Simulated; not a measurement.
# CdTe: a Te vacancy, part 3 of 4

What does a Te vacancy do to the electrons of CdTe (P6_3mc host)? The defect is relaxed in a supercell and its densities are compared with the perfect crystal's.

DFT PBE, scalar-relativistic, plane waves, PAW. The steps go on from the part before.

**4. The neutral defect**

File input.yaml:

```yaml
crystal:
  lattice:
    - [6.949901, -4.012527, 7.602432]
    - [-6.949901, 4.012527, 7.602432]
    - [-6.949901, -12.037581, -7.602431]
  atoms:
    - { symbol: Cd, position: [0.787744275, -0.0413837179, 0.8343473835], spin: 0.2 }
    - { symbol: Cd, position: [0.3447743316, 0.5163926305, 0.836054444] }
    - { symbol: Cd, position: [0.4978956281, 0.1743663624, 0.6705063975] }
    - { symbol: Cd, position: [0.004266414, 0.6696799437, 0.6641740889] }
    - { symbol: Cd, position: [0.1701678918, 0.3322426252, 0.5019714338] }
    - { symbol: Cd, position: [0.6748366568, 0.8324317439, 0.4993109749] }
    - { symbol: Cd, position: [0.8383315809, 0.4972357648, 0.3335743982] }
    - { symbol: Cd, position: [0.3382924972, -0.0030858288, 0.3329608677] }
    - { symbol: Cd, position: [0.5006749794, 0.6619176264, 0.1636036523] }
    - { symbol: Cd, position: [0.0120980157, 0.1678305016, 0.1675973556] }
    - { symbol: Cd, position: [0.1743302967, 0.8362326272, 0.003993724] }
    - { symbol: Cd, position: [0.6649968151, 0.3405199301, -0.0029655548] }
    - { symbol: Cd, position: [0.2033101233, 0.1293073136, 0.8380776253], spin: 0.2 }
    - { symbol: Cd, position: [0.7516765828, 0.5843085285, 0.8359642288] }
    - { symbol: Cd, position: [0.9498451548, 0.256034123, 0.7009053926], spin: 0.2 }
    - { symbol: Cd, position: [0.4014798579, 0.7571133551, 0.6639032931] }
    - { symbol: Cd, position: [0.5868090939, 0.4153588474, 0.5080021177] }
    - { symbol: Cd, position: [0.0825253568, 0.9153836195, 0.5004058495] }
    - { symbol: Cd, position: [0.2478231869, 0.5755841085, 0.3244320048] }
    - { symbol: Cd, position: [0.7561128917, 0.0829471327, 0.3396348136] }
    - { symbol: Cd, position: [0.9135191192, 0.736718603, 0.1573470127] }
    - { symbol: Cd, position: [0.4149348423, 0.2493349221, 0.1679259129] }
    - { symbol: Cd, position: [0.5733885477, 0.9262659632, 0.0036325839] }
    - { symbol: Cd, position: [0.082693629, 0.363420191, -0.0508890354], spin: 0.2 }
    - { symbol: Te, position: [0.5281652662, 0.701006098, 0.8335671715] }
    - { symbol: Te, position: [0.702115849, 0.3490987857, 0.6750507664] }
    - { symbol: Te, position: [0.1826943489, 0.8774798201, 0.6784897101] }
    - { symbol: Te, position: [0.3539522681, 0.5219496129, 0.4990479839] }
    - { symbol: Te, position: [0.8647568344, 0.0339127352, 0.5162119899] }
    - { symbol: Te, position: [0.0226709158, 0.6866169802, 0.331828186] }
    - { symbol: Te, position: [0.5251257234, 0.1885535198, 0.3358249649] }
    - { symbol: Te, position: [0.6893927411, 0.8533009058, 0.1668913363] }
    - { symbol: Te, position: [0.1814386342, 0.3514417227, 0.1479333793] }
    - { symbol: Te, position: [0.3401549961, 0.0302752726, -0.008156429] }
    - { symbol: Te, position: [0.8690436642, 0.5029038304, -0.0084947911] }
    - { symbol: Te, position: [0.428773603, 0.2782856292, 0.8345919803] }
    - { symbol: Te, position: [0.9431966086, 0.770335609, 0.8340639781] }
    - { symbol: Te, position: [0.1092197467, 0.4411572999, 0.6708170465] }
    - { symbol: Te, position: [0.5964854778, 0.9379632817, 0.6615426775] }
    - { symbol: Te, position: [0.77135698, 0.6006519453, 0.4999312785] }
    - { symbol: Te, position: [0.272789218, 0.102266359, 0.4995271814] }
    - { symbol: Te, position: [0.4415632215, 0.7676210141, 0.3330133735] }
    - { symbol: Te, position: [0.9418206637, 0.2676864748, 0.3330746474] }
    - { symbol: Te, position: [0.1044469796, 0.9339082319, 0.1674837036] }
    - { symbol: Te, position: [0.6069339755, 0.4352446638, 0.1669988779] }
    - { symbol: Te, position: [0.7692840169, 0.1110037678, 0.0066414268] }
    - { symbol: Te, position: [0.2680504188, 0.5997074021, -0.0029279945] }
magnetization:
  spin_polarized: true
basis:
  ecutwfc: 420
  fft_grid_basis: typed
kpoints:
  mp_grid: { grid: [1, 1, 1] }
hamiltonian:
  xc: pbe
  pseudopotentials: { kind: paw }
scf:
  occupations: { method: gaussian, width: 0.05 }
output:
  forces: true
  stress: false
  eigenvalues: true
  bader: true
  write_density: true
  volumetric_format: npy
  populations: true
```

Run with:

```sh
> dft run input.yaml --threads 8 --pin off --max-ram 16384MiB --backend cpu --events-out ev --progress --plain --runs-dir out
```

The program printed:

```text
Warning: RAYON_NUM_THREADS=8 ignored (pool sized by the plan → 8); use --threads N
Engine: dft, x86_64-unknown-linux-gnu
Pseudopotentials: kind: paw
Pseudopotential: Cd, paw, valence charge 20, recommended cutoff 420 eV (normal), Cd.paw
Pseudopotential: Te, paw, valence charge 16, recommended cutoff 420 eV (normal), Te.paw
Functional definition: PBE
  parameter kappa = 0.804
  parameter beta = 0.06672455060314922
  exchange = pbe_x(kappa = kappa, mu = beta*pi^2/3)
  correlation = pbe_c(beta = beta)
Crystal: 47 atoms, lattice volume = 1696.052 Å³
Basis set: ecut = 420 eV, 33185 PW (Γ), exchange–correlation on 150×150×216 points (8 copies of the dense FFT grid, shifted against one another)
Bands: 510, of which v1, the nominal top of the filled ones, is band 424 counted from 1 (423 counted from 0)
Symmetry: 1 space group operations
Space group: P1 (ITA 1), of the structure as read, at distance tolerance 1.2e-4 Å
Magnetic group: BNS 1.1 (UNI 1), of the structure as read, at distance tolerance 1.2e-4 Å
k-points: 1
Non-local potential: Cd, projectors of the file, l = 0: 3, l = 1: 2, l = 2: 2, l = 3: 1
Non-local potential: Te, projectors of the file, l = 0: 2, l = 1: 2, l = 2: 2, l = 3: 2
PAW form: soft (Blöchl's): semilocal exchange-correlation on the pseudo side does not see the compensation charge
PAW one-centre angular grid: Cd, 590 points (default); XC on 64 Gauss nodes
PAW one-centre angular grid: Te, 590 points (default); XC on 64 Gauss nodes
Initial density: superposition of atomic densities (chi_scale 0.1, normalization cell)
Starting moments: Σ|m| = 0.8 μB on 4 of 47 sites
Initial wavefunctions: pseudopotential atomic-orbital guess
Functional: x = pbe(κ = 0.804, μ = 0.2195149727645171), c = pbe(β = 0.06672455060314922)
iter 1 solved again at ethr=2.30e-3 eV; its pass at ethr=3.10e-3 eV (dr2=1.95e1 eV) is discarded
SCF iter   1: F=—  HF=-358671.236762 eV  |F-HF|=—  |Δ(HF+E_count)|=         —  Δρ=1.24e-2 (↑1.24e-2 ↓1.12e-2)  dr2=1.96e1  dr2_m=1.34e-1  M=0.000 μB ∫|m|=0.058 μB  β_m=0.30  ethr=2.30e-3  ⟨swp⟩=3.0  Hψ=4970  notcnv=0
preconditioner: auto → Resta (q_TF=auto, 2.431 Å⁻¹)  ε∞=4.1  [insulator: Δε(μ)=1.432 eV  Ē_g=10.486 eV  σ=0.050 eV  W_gap=1.00  n_scr=420 (ndim 8)  ℏωp=18.6 eV  f_vac=0.173  D(μ)=0.00/eV (n_scr^D=0)  ε∞_Penn≈4.1]
spin=Collinear: Resta preconditioning applied to the charge; magnetization (m = ρ↑ − ρ↓) channel mixes plain (no charge-response kernel on spin).
SCF iter   2: F=—  HF=-358667.703545 eV  |F-HF|=—  |Δ(HF+E_count)|=    3.53e0  Δρ=8.43e-3 (↑8.43e-3 ↓7.89e-3)  dr2=8.68e0  dr2_m=6.82e-2  M=0.000 μB ∫|m|=0.046 μB  β_m=0.30  ethr=2.30e-3  ⟨swp⟩=2.0  Hψ=1192  notcnv=0
SCF iter   3: F=—  HF=-358665.402641 eV  |F-HF|=—  |Δ(HF+E_count)|=    2.30e0  Δρ=4.37e-3 (↑3.70e-3 ↓4.37e-3)  dr2=6.06e-1  dr2_m=3.52e-2  M=0.000 μB ∫|m|=0.030 μB  β_m=0.30  ethr=1.02e-3  ⟨swp⟩=3.0  Hψ=1568  notcnv=0  defer=164
SCF iter   4: F=—  HF=-358665.384565 eV  |F-HF|=—  |Δ(HF+E_count)|=   1.81e-2  Δρ=2.09e-3 (↑2.09e-3 ↓1.53e-3)  dr2=1.39e-1  dr2_m=1.79e-2  M=0.000 μB ∫|m|=0.022 μB  β_m=0.30  ethr=7.15e-5  ⟨swp⟩=2.0  Hψ=2030  notcnv=0  defer=164
SCF iter   5: F=—  HF=-358665.360227 eV  |F-HF|=—  |Δ(HF+E_count)|=   2.43e-2  Δρ=1.06e-3 (↑1.06e-3 ↓9.55e-4)  dr2=2.43e-2  dr2_m=9.17e-3  M=0.000 μB ∫|m|=0.016 μB  β_m=0.30  ethr=1.64e-5  ⟨swp⟩=2.0  Hψ=1264  notcnv=0  defer=164
SCF iter   6: F=—  HF=-358665.375077 eV  |F-HF|=—  |Δ(HF+E_count)|=   1.49e-2  Δρ=5.81e-4 (↑5.47e-4 ↓5.81e-4)  dr2=2.21e-3  dr2_m=4.69e-3  M=0.000 μB ∫|m|=0.012 μB  β_m=0.30  ethr=2.87e-6  ⟨swp⟩=2.0  Hψ=1467  notcnv=0  defer=164
SCF iter   7: F=—  HF=-358665.376795 eV  |F-HF|=—  |Δ(HF+E_count)|=   1.72e-3  Δρ=4.07e-4 (↑4.03e-4 ↓4.07e-4)  dr2=1.14e-3  dr2_m=2.40e-3  M=0.000 μB ∫|m|=0.009 μB  β_m=0.30  ethr=2.61e-7  ⟨swp⟩=2.0  Hψ=1106  notcnv=0  defer=164
Mixer restart at iter 7: flushing history
spin-set hold released at iteration 7 (site moments contracting): the magnetisation degrees of freedom join the quasi-Newton model from the next iteration; the mixer history was flushed
SCF iter   8: F=—  HF=-358665.377445 eV  |F-HF|=—  |Δ(HF+E_count)|=   6.50e-4  Δρ=2.92e-4 (↑2.92e-4 ↓2.92e-4)  dr2=7.55e-4  dr2_m=1.23e-3  M=0.000 μB ∫|m|=0.006 μB  β_m=0.65  ethr=1.34e-7  ⟨swp⟩=2.0  Hψ=860  notcnv=0  defer=164
SCF iter   9: F=—  HF=-358665.379267 eV  |F-HF|=—  |Δ(HF+E_count)|=   1.82e-3  Δρ=2.40e-5 (↑2.40e-5 ↓2.35e-5)  dr2=9.36e-5  dr2_m=2.25e-7  M=0.000 μB ∫|m|=0.001 μB  β_m=0.82  ethr=8.90e-8  ⟨swp⟩=2.0  Hψ=1282  notcnv=0  defer=164
SCF iter  10: F=—  HF=-358665.380824 eV  |F-HF|=—  |Δ(HF+E_count)|=   1.56e-3  Δρ=1.06e-5 (↑1.06e-5 ↓9.98e-6)  dr2=1.50e-5  dr2_m=3.28e-7  M=0.000 μB ∫|m|=0.000 μB  β_m=0.91  ethr=1.10e-8  ⟨swp⟩=2.0  Hψ=1282  notcnv=0  defer=164
SCF iter  11: F=—  HF=-358665.380868 eV  |F-HF|=—  |Δ(HF+E_count)|=   4.44e-5  Δρ=2.68e-6 (↑2.30e-6 ↓2.68e-6)  dr2=7.37e-7  dr2_m=7.62e-9  M=0.000 μB ∫|m|=0.000 μB  β_m=0.87  ethr=1.77e-9  ⟨swp⟩=2.0  Hψ=1282  notcnv=0  defer=164
SCF iter  12: F=-358665.380869 eV  HF=-358665.380869 eV  |F-HF|=8.31e-8  |Δ(HF+E_count)|=   4.41e-7  Δρ=9.06e-7 (↑9.06e-7 ↓8.55e-7)  dr2=7.55e-8  dr2_m=7.22e-10  M=0.000 μB ∫|m|=0.000 μB  ethr=1.18e-11  ⟨swp⟩=11.0  Hψ=6276  notcnv=0
SCF 1 converged in 12 iterations: F = -358665.380869 eV  dr2 = 7.55e-8
WARN: the starting moments were not kept: the SCF closed with an absolute magnetisation of 4.7e-5 μB, where they sum to 0.8 μB in size (4 sites). That is at most 0.1 of that sum. Measured as dr2_m measures the in/out step, that magnetisation stands 2.7e-11 eV from none, at or under the dr2_threshold of 1.0e-7 eV: it is no larger than a step whose dr2_m would equal this threshold. The system may hold no moment; this SCF shows only that its start led to no more than that. To try another start: raise the starting moments (crystal.atoms[].spin, magnetization.per_species, magnetization.initial_magnetization, or on a non-collinear deck that types none of these the spinor_matrix: blocks that start its atoms; where the total moment is fixed, keep their sum and leave initial_magnetization as it is; typed ones take the place of any that the run laid by itself, positive ones on a crystal's lanthanoids without a Hubbard term where scf.initial_density.shell_occupations: [] is typed) or, if the notice of its spin-set hold's release reads "site moments contracting" or "site moments show no strong build", lengthen the hold (scf.mixing.spin_hold: { on: { confirm: 4 } }). Each may lead to a state that holds a moment. A second SCF, from the converged charge density, with the starting moments and any scf.initial_density.shell_occupations laid on it anew, would have followed, and was not run: the deck does not ask for one (magnetization.retry_lost_moments is false, the default). To let it run, set magnetization.retry_lost_moments: true and run the deck again, where that key's refused combinations let it; where memory then withholds it, that run's warning says so.
SCF converged after 12 iterations
Magnetization: 0.0000 μB (424.0000 up, 424.0000 down)
Absolute magnetization: 0.0000 μB (∫|ρ↑−ρ↓|, with the PAW one-centre terms)
Spin contamination: 0.0000 ħ² per cell (⟨S²⟩ above its minimum at these occupations)
Per-site moments (μB) at R_I (Å): [(1.1221242558576895e-7, 1.1424405228704713), (-9.023406428704216e-8, 1.161957644417472), (-1.3963425761346554e-7, 1.17230705576441), (-1.4062719375844536e-7, 1.169441858651763), (-7.688274421572013e-8, 1.1687013983065304), (-9.930765018216533e-8, 1.1673424806776385), (-3.7153674198269494e-8, 1.1706794922826855), (-3.9513915485468915e-8, 1.1697412812462251), (-7.595815113072579e-8, 1.168670087618476), (-1.0015236261242557e-7, 1.1676224262978556), (-1.4467641850975083e-7, 1.1693890361303991), (-1.4601171072708835e-7, 1.1748425592521337), (3.590051802089767e-7, 1.2120894896166077), (-1.424238291395989e-7, 1.170014152682921), (2.595233060327896e-7, 1.1903591606404251), (-1.376090775503987e-7, 1.1802770099081485), (-8.497198237631007e-8, 1.183489638822203), (-9.317304025558054e-8, 1.1737635026254292), (-1.1573927931665078e-7, 1.1770850188645918), (-1.1097061575531536e-7, 1.1778587773737614), (-8.000956098664622e-8, 1.1869540438337547), (-1.0491008447759395e-7, 1.1702169561854845), (-1.4081246881438592e-7, 1.1775044123826561), (3.618713957557252e-7, 1.2154535934575663), (-4.354658246070284e-8, 1.161957644417472), (2.3200896410144035e-7, 1.1746434877428478), (2.0772325411792777e-7, 1.173238433514573), (4.00102637116706e-8, 1.1807198520214044), (2.488934878548889e-7, 1.1737635026254292), (3.547689847576032e-8, 1.1770850188645918), (3.1654393262140666e-8, 1.1769241549041478), (5.418632037577598e-8, 1.1818711777804443), (2.3242685452988094e-7, 1.1702169561854845), (2.5259404363317334e-7, 1.172453190375698), (2.1471669778564105e-7, 1.170014152682921), (7.8478671291452e-8, 1.168833813311977), (1.943544548698834e-7, 1.1424405228704713), (2.5017232078184727e-7, 1.1776376215350262), (2.1684281119415814e-7, 1.1470358410244423), (-2.3848254577270934e-8, 1.1673424806776385), (2.9687780322158897e-8, 1.1687013983065304), (1.0692829857075396e-7, 1.1697412812462251), (9.404800178462818e-8, 1.1706794922826855), (-1.0959123558540811e-8, 1.1676224262978556), (3.473136075428342e-8, 1.168670087618476), (2.357938697238626e-7, 1.1446567364544715), (2.0788385931204832e-7, 1.169416831653943)]
Free energy (F): -358665.380869 eV
Harris-Foulkes:  -358665.380869 eV  (|F-HF|=8.31e-8)
Internal energy: -358665.380869 eV  (E = F + TS)
E sigma→0 (E₀):  -358665.380869 eV
Fermi energy:    7.186900 eV
--- Per-component energies (eV) ---
  E_band       = -19241.951749
  E_kinetic    = 16249.563940
  E_local      = -131800.784589  (includes V_loc(G=0)·N_el)
  E_nonlocal   = -6332.058375
  E_hartree    = 66029.003844
  E_xc         = -7085.984359
  E_vxc        = -7694.555012  (∫ρ·V_xc dr)
  E_paw        = -205242.784983  (= ΣΔE_a)
  E_vpaw       = -21722.117609  (= ΣTr[D̂ρ^β])
  E_aug_tail   = -0.003833  (compensation charges beyond the density's cutoff)
  E_ewald      = -90482.332514
  E_smearing   = -0.000000  (= −TS)
  E_closure    = 0.000000  (closes the sum)
  Σ components = -358665.380869   (vs F -358665.380869, Δ=0.00e0)
--- Forces (eV/Å), atoms counted from 1 ---
  atom   1  Cd    -0.00116119     0.00192468     0.00192501
  atom   2  Cd    -0.00111429     0.00370169    -0.00257286
  atom   3  Cd     0.00262267    -0.00282859    -0.00107715
  atom   4  Cd     0.00002014    -0.00278108    -0.00030669
  atom   5  Cd     0.00043222    -0.00130878    -0.00037347
  atom   6  Cd    -0.00120832    -0.00082399     0.00319046
  atom   7  Cd    -0.00208248     0.00085777    -0.00299654
  atom   8  Cd    -0.00224505     0.00136328    -0.00309578
  atom   9  Cd     0.00059647     0.00019234     0.00037817
  atom  10  Cd    -0.00064499     0.00134774     0.00119353
  atom  11  Cd     0.00160060     0.00187222    -0.00162348
  atom  12  Cd     0.00377286    -0.00122947    -0.00206193
  atom  13  Cd     0.01300072    -0.00119024     0.00536143
  atom  14  Cd     0.00145435     0.00031637    -0.00203148
  atom  15  Cd    -0.00348528    -0.02409049    -0.00455224
  atom  16  Cd    -0.00160580    -0.00035453    -0.00188967
  atom  17  Cd     0.00208298    -0.00248014    -0.00013919
  atom  18  Cd     0.00060980     0.00199994     0.00223313
  atom  19  Cd    -0.00120099     0.00131210    -0.00052732
  atom  20  Cd    -0.00276488    -0.00152635    -0.00037316
  atom  21  Cd     0.00172352     0.00075118    -0.00056501
  atom  22  Cd    -0.00051532    -0.00097740     0.00240058
  atom  23  Cd     0.00017650     0.00149165    -0.00281139
  atom  24  Cd    -0.00215399     0.01037554     0.00197799
  atom  25  Te    -0.00692020     0.00258679     0.00854927
  atom  26  Te    -0.00126358     0.00038412    -0.00602146
  atom  27  Te    -0.00155916    -0.00264881    -0.00583403
  atom  28  Te    -0.00499596    -0.00054675    -0.00201022
  atom  29  Te     0.00476637     0.00383343    -0.00487689
  atom  30  Te    -0.00066566    -0.00310344     0.00196077
  atom  31  Te     0.00104119     0.00089026     0.00274236
  atom  32  Te     0.00239679     0.00351815    -0.00265331
  atom  33  Te     0.00323417    -0.00154118    -0.00373030
  atom  34  Te    -0.00101729     0.00436964    -0.00571484
  atom  35  Te     0.00186157     0.00033597    -0.00608794
  atom  36  Te     0.00216997    -0.00152721    -0.01348362
  atom  37  Te    -0.00643710     0.00257456     0.00333221
  atom  38  Te    -0.00211987    -0.00131234     0.01170110
  atom  39  Te    -0.00864571    -0.00597319     0.01363196
  atom  40  Te     0.00399191     0.00266903    -0.00052020
  atom  41  Te     0.00330287     0.00449959    -0.00366723
  atom  42  Te     0.00232335     0.00318821     0.00248152
  atom  43  Te    -0.00009549    -0.00175174     0.00290174
  atom  44  Te     0.00149124    -0.00477368     0.00079214
  atom  45  Te    -0.00103634    -0.00544199    -0.00164304
  atom  46  Te     0.00110622     0.01001412     0.01324945
  atom  47  Te    -0.00083586     0.00184598     0.00314840
  max |Σ_I F_I| component: 8.92e-5 eV/Å
--- Band table (eV) ---
[... 2 lines left out ...]
--- Löwdin populations: 47 sites ---
  site symbol       q [e]    m [muB]
     0     Cd     18.9121     0.0000
     1     Cd     18.8575     0.0000
     2     Cd     18.8615    -0.0000
     3     Cd     18.8614    -0.0000
     4     Cd     18.8633     0.0000
     5     Cd     18.8637     0.0000
     6     Cd     18.8611     0.0000
     7     Cd     18.8611     0.0000
     8     Cd     18.8644     0.0000
     9     Cd     18.8653     0.0000
    10     Cd     18.8618    -0.0000
    11     Cd     18.8639    -0.0000
    12     Cd     19.1467     0.0000
    13     Cd     18.8632    -0.0000
    14     Cd     19.0752     0.0000
    15     Cd     18.8810    -0.0000
    16     Cd     18.8798    -0.0000
    17     Cd     18.8645     0.0000
    18     Cd     18.8821    -0.0000
    19     Cd     18.8815    -0.0000
    20     Cd     18.8828    -0.0000
    21     Cd     18.8643    -0.0000
    22     Cd     18.8789    -0.0000
    23     Cd     19.1716     0.0000
    24     Te     16.9442    -0.0000
    25     Te     16.9027     0.0000
    26     Te     16.9082    -0.0000
    27     Te     16.9037    -0.0000
    28     Te     16.9098     0.0000
    29     Te     16.9208    -0.0000
    30     Te     16.9195    -0.0000
    31     Te     16.9037    -0.0000
    32     Te     16.9036     0.0000
    33     Te     16.9107     0.0000
    34     Te     16.8948    -0.0000
    35     Te     16.9230    -0.0000
    36     Te     16.9375     0.0000
    37     Te     16.9311     0.0000
    38     Te     16.9272     0.0000
    39     Te     16.9240    -0.0000
    40     Te     16.9354    -0.0000
    41     Te     16.9279    -0.0000
    42     Te     16.9265    -0.0000
    43     Te     16.9246    -0.0000
    44     Te     16.9369    -0.0000
    45     Te     16.9285     0.0000
    46     Te     16.9322     0.0000
  spilling = 0.006079 (of n_electrons = 848.000000)
--- Bader charges: 47 sites ---
  site symbol  charge [e]  shift [e]    m [muB]
     0     Cd      0.5138     0.0011     0.0000
     1     Cd      0.5176     0.0008     0.0000
     2     Cd      0.5312     0.0006     0.0000
     3     Cd      0.5293     0.0006     0.0000
     4     Cd      0.5284     0.0006     0.0000
     5     Cd      0.5352     0.0006     0.0000
     6     Cd      0.5329     0.0006     0.0000
     7     Cd      0.5330     0.0006     0.0000
     8     Cd      0.5277     0.0006     0.0000
     9     Cd      0.5333     0.0006     0.0000
    10     Cd      0.5276     0.0007     0.0000
    11     Cd      0.5293     0.0006     0.0000
    12     Cd      0.3811     0.0000     0.0000
    13     Cd      0.5223     0.0006     0.0000
    14     Cd      0.4195     0.0001     0.0000
    15     Cd      0.5308     0.0004     0.0000
    16     Cd      0.5310     0.0004     0.0000
    17     Cd      0.5261     0.0006     0.0000
    18     Cd      0.5316     0.0004     0.0000
    19     Cd      0.5327     0.0004     0.0000
    20     Cd      0.5321     0.0004     0.0000
    21     Cd      0.5235     0.0006     0.0000
    22     Cd      0.5283     0.0005     0.0000
    23     Cd      0.3538     0.0000     0.0000
    24     Te     -0.5549     0.0006     0.0000
    25     Te     -0.5191     0.0004     0.0000
    26     Te     -0.5303     0.0004     0.0000
    27     Te     -0.5241     0.0004     0.0000
    28     Te     -0.5290     0.0004     0.0000
    29     Te     -0.5341     0.0005     0.0000
    30     Te     -0.5330     0.0006     0.0000
    31     Te     -0.5243     0.0004     0.0000
    32     Te     -0.5248     0.0004     0.0000
    33     Te     -0.5250     0.0005     0.0000
    34     Te     -0.5203     0.0004     0.0000
    35     Te     -0.5266     0.0006     0.0000
    36     Te     -0.5382     0.0007     0.0000
    37     Te     -0.5349     0.0005     0.0000
    38     Te     -0.5330     0.0007     0.0000
    39     Te     -0.5341     0.0007     0.0000
    40     Te     -0.5432     0.0007     0.0000
    41     Te     -0.5379     0.0006     0.0000
    42     Te     -0.5373     0.0006     0.0000
    43     Te     -0.5342     0.0007     0.0000
    44     Te     -0.5451     0.0006     0.0000
    45     Te     -0.5328     0.0007     0.0000
    46     Te     -0.5358     0.0005     0.0000
  estimated error of the sums over rays = 3.3e-4 e
```

Run time: 72 s. Hardware: 8 threads of AMD EPYC 7R43 (Zen 3), shared host; peak memory 4.3 GiB.

Density of the defect cell less that of the perfect one in a lattice plane of the grid's cell (edges 11.05 and 11.05 Å, at 0.834 of the third edge), which holds Cd and Te.

Ten even steps from ' ' (-20.13 e/Å³) to '@' (19.37 e/Å³):
```
++++++++++++++++++++++++++++++++++++##@@++==++++
++++++++++++++++++++++++++++++++++++++**++++++++
++++++++++++++++++++++++++++++++++++++++++++++++
++++++++++++++++++++++++++++++++++++++++++====++
++++++++++++++++++++++++++++++++++++++++++====++
++++++++++++++++++++++====++++++++++++++++++++++
++++++++++++++++++++++======++++++++++++++++++++
++++++++++++++++++++++++++++++++++++++++++++++++
++++++++++++++++****++++++++++++++++++++++++++++
++++++++++++======++++++++++++++++++++++++++++++
++++++++++++++======++++++++++++++++++++++++++++
++++++++++++++++++++++++++++++++++++++++++++++++
++++++++++++++++++++++++++++++++++++++++++++++++
++++++++++++++++++++++====++++++++++++++++++++++
======++++++++++++++======++++++++++++++++++++==
::..==++++++++++++++++==++++++++++++++++++++++==
----==++##@@++==++++++++++++++++++++++++++++====
====++++##**  ::==++++++++++++++++++++++++++++==
++++++++++--..--==++++++++++++++++++++==--====++
++++++++++====++++++++++++++++++++++**++  ::==++
```
Columns run along the first of these edges and rows up along the second, over one cell in 24 and 20 even steps from the bottom left corner. Atoms in the plane (fractional): Cd at (0.79, 0.96), Cd at (0.34, 0.52), Cd at (0.20, 0.13), Cd at (0.75, 0.58), Te at (0.53, 0.70), Te at (0.43, 0.28), Te at (0.94, 0.77).

(Continued in part 4 of 4.)
